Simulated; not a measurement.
# C₃H₈SSi: single points with varied inputs, part 2 of 2

Gaussian basis; the settings change from run to run. Earlier steps stand in the parts before.

**9. CAM-B3LYP/def2-mTZVP**

This run has D4 dispersion, the search for lower states set to full.

Input file in.yaml:

```yaml
crystal:
  periodic: [false, false, false]
  atoms:
    - {symbol: C, position_ang: [-0.845467, 2.500764, 1.690784]}
    - {symbol: C, position_ang: [-0.551259, 1.709603, 0.667598]}
    - {symbol: S, position_ang: [0.690687, 0.466153, 0.737812]}
    - {symbol: Si, position_ang: [-0.112963, -0.930223, -0.672731]}
    - {symbol: C, position_ang: [1.213164, -2.190296, -1.025141]}
    - {symbol: H, position_ang: [-0.369893, 2.389607, 2.658421]}
    - {symbol: H, position_ang: [-1.573644, 3.294791, 1.575182]}
    - {symbol: H, position_ang: [-1.039936, 1.838879, -0.294098]}
    - {symbol: H, position_ang: [-0.503887, -0.173891, -1.894701]}
    - {symbol: H, position_ang: [-1.336322, -1.580760, -0.130706]}
    - {symbol: H, position_ang: [0.845692, -2.933765, -1.736713]}
    - {symbol: H, position_ang: [1.505316, -2.711720, -0.111062]}
    - {symbol: H, position_ang: [2.099012, -1.713942, -1.449545]}
basis:
  gaussian: {orbitals: def2-mTZVP}
hamiltonian: {xc: {name: CAM-B3LYP}, dispersion: d4}
scf: {lower_state_search: full}
output: {forces: true}
```

On the command line:

```bash
$ dft run in.yaml --threads 4 --pin off --events-out ev --progress --plain --max-ram 10444MiB
```

Log (excerpt; [...] marks lines left out):

```text
Functional definition: CAM-B3LYP
  name "CAM-B3LYP"
  cite "Yanai, Tew & Handy, Chem. Phys. Lett. 393, 51 (2004) doi:10.1016/j.cplett.2004.06.011"
  cite "Iikura, Tsuneda, Yanai & Hirao, J. Chem. Phys. 115, 3540 (2001) doi:10.1063/1.1383587"
  cite "Becke, Phys. Rev. A 38, 3098 (1988) doi:10.1103/PhysRevA.38.3098"
  cite "Lee, Yang & Parr, Phys. Rev. B 37, 785 (1988) doi:10.1103/PhysRevB.37.785"
  cite "Vosko, Wilk & Nusair, Can. J. Phys. 58, 1200 (1980) doi:10.1139/p80-159"
[...]
  # Exact exchange under (alpha + beta erf(omega r))/r, Becke's under what is left of 1/r.
[...]
1190 factors; integrals over basis functions are off by at most 1.2e-3 eV
384 factors; integrals over basis functions are off by at most 1.0e-5 eV
[...]
mean field -21954.08863868 eV, -806.7978764557 hartree, gradient 1.6e-5 eV, S^2 0.000000; 0 other end points of the search recorded, 0 dependent functions left out
[...]
Atom 3 at    -0.112963    -0.930223    -0.672731 Å, force    -0.222377    -0.066105    -0.121949 eV/Å
Atom 4 at     1.213164    -2.190296    -1.025141 Å, force    -0.029440     0.000993    -0.002846 eV/Å
Atom 5 at    -0.369893     2.389607     2.658421 Å, force    -0.040845     0.019775    -0.055879 eV/Å
Atom 6 at    -1.573644     3.294791     1.575182 Å, force     0.043691    -0.042332     0.034664 eV/Å
Atom 7 at    -1.039936     1.838879    -0.294098 Å, force     0.019521     0.043963     0.094133 eV/Å
Atom 8 at    -0.503887    -0.173891    -1.894701 Å, force     0.037473    -0.080031     0.116956 eV/Å
Atom 9 at    -1.336322    -1.580760    -0.130706 Å, force     0.119631     0.065301    -0.060705 eV/Å
Atom 10 at     0.845692    -2.933765    -1.736713 Å, force     0.084012     0.024774     0.048804 eV/Å
Atom 11 at     1.505316    -2.711720    -0.111062 Å, force     0.019454     0.006332    -0.097564 eV/Å
Atom 12 at     2.099012    -1.713942    -1.449545 Å, force    -0.039345    -0.086826     0.025406 eV/Å
Dipole moment:    -0.107166    -0.130007    -0.194391 e Å
```

Run time: 2.1 s. Hardware: 4 threads of Arm Neoverse V2, shared host.

Largest force 0.603 eV/Å, dipole 1.24 D.

**10. HF/cc-pVTZ**

Options: charge -1, multiplicity 2, a grid of angular degree 47.

in.yaml: that of step 9 with these lines changed.

```diff
@@ -17,5 +17,5 @@
 basis:
-  gaussian: {orbitals: def2-mTZVP}
-hamiltonian: {xc: {name: CAM-B3LYP}, dispersion: d4}
-scf: {lower_state_search: full}
-output: {forces: true}
+  gaussian: {orbitals: cc-pVTZ, final_grid: {core_spheres: 20, valence_spheres: 16, degree: 47}}
+total_charge: -1
+magnetization: {spin_polarized: true, initial_magnetization: 1}
+hamiltonian: {xc: {name: HF}}
```

The command is unchanged.

Log:

```text
Functional definition: HF
  name "HF"
  cite "Fock, Z. Phys. 61, 126 (1930) doi:10.1007/BF01340294"
  parent pbe
  exchange = exact_x
  correlation = 0
1845 factors; their error is unknown
mean field evaluation 1: about -21893.0619 eV, gradient 2.4e1 eV
mean field evaluation 2: about -21895.9529 eV, gradient 1.2e1 eV
mean field evaluation 4: about -21896.8833 eV, gradient 1.2e0 eV
mean field evaluation 8: about -21896.9555 eV, gradient 2.0e-1 eV
mean field evaluation 16: about -21897.2649 eV, gradient 3.0e-3 eV
mean field evaluation 32: about -21896.5900 eV, gradient 2.7e0 eV
mean field evaluation 64: about -21896.9223 eV, gradient 3.2e-1 eV
mean field evaluation 96: about -21896.9443 eV, gradient 4.6e-2 eV
mean field evaluation 128: about -21896.9106 eV, gradient 7.6e-1 eV
mean field -21897.26490933 eV, -804.7096429184 hartree, gradient 3.4e-5 eV, S^2 0.765584; 2 other end points of the search recorded, 0 dependent functions left out
reference -21897.26490933 eV, -804.7096429184 hartree; 29, 28 occupied and 241, 242 virtual orbitals, 1845 factors
Total energy: -21897.26490933 eV, -804.7096429184 hartree
```

Wall time 19 s (4 threads of Arm Neoverse V2, shared host); peak memory 1 GiB.

⟨S²⟩ 0.766.

**11. The runs in one table**

```
                 level  charge  multiplicity               geometry  functions  energy (eV)   time
           BLYP/6-31G*      -1             2                relaxed         99   -21949.799  4.1 s
      B97M-V/6-31++G**       1             2                 scaled        151   -21940.363   53 s
          B3LYP5/6-31G       0             1  relaxed, point charge         69   -21946.610  1.8 s
    revPBE/def2-mTZVPP       0             1                 shaken        151   -21945.244  2.8 s
      wPBEh/def2-TZVPD       0             1                relaxed        272   -21946.606    7 s
CAM-B3LYP/x2c-TZVPPall       0             1                 shaken        289   -22002.163  8.5 s
      r2SCAN50/cc-pVDZ       0             1                relaxed        118   -21992.452  2.3 s
  CAM-B3LYP/def2-mTZVP       0             1                relaxed        125   -21954.350  2.1 s
            HF/cc-pVTZ      -1             2                relaxed        270   -21897.265   19 s
```

**12. What came out**

The summary covers parts 1 to 2.

| quantity | value |
| --- | --- |
| runs | 9 |
| quickest | B3LYP5/6-31G, 1.8 s |
| slowest | B97M-V/6-31++G**, 53 s |
| spread of total energies, same state and geometry | 45.8 eV |
| dipole, same state and geometry | 1.04 to 1.24 D |

What this shows: B97M-V/6-31++G** took 30 times as long as B3LYP5/6-31G. The jobs differ in tasks and options as well as level. Total energies at one charge and spin differ by 46 eV between levels, so only differences within one level mean anything. Some of these runs are scalar-relativistic and others not, which shifts the totals of all-electron atoms past neon by eV; core potentials, where a basis has them, take the core out of the total altogether. At the PBE0-D4/def2-TZVP geometry and in the same state, runs without warnings or point charges leave forces up to 0.60 eV/Å (CAM-B3LYP/def2-mTZVP), against 18.2 eV/Å where the atoms were moved.
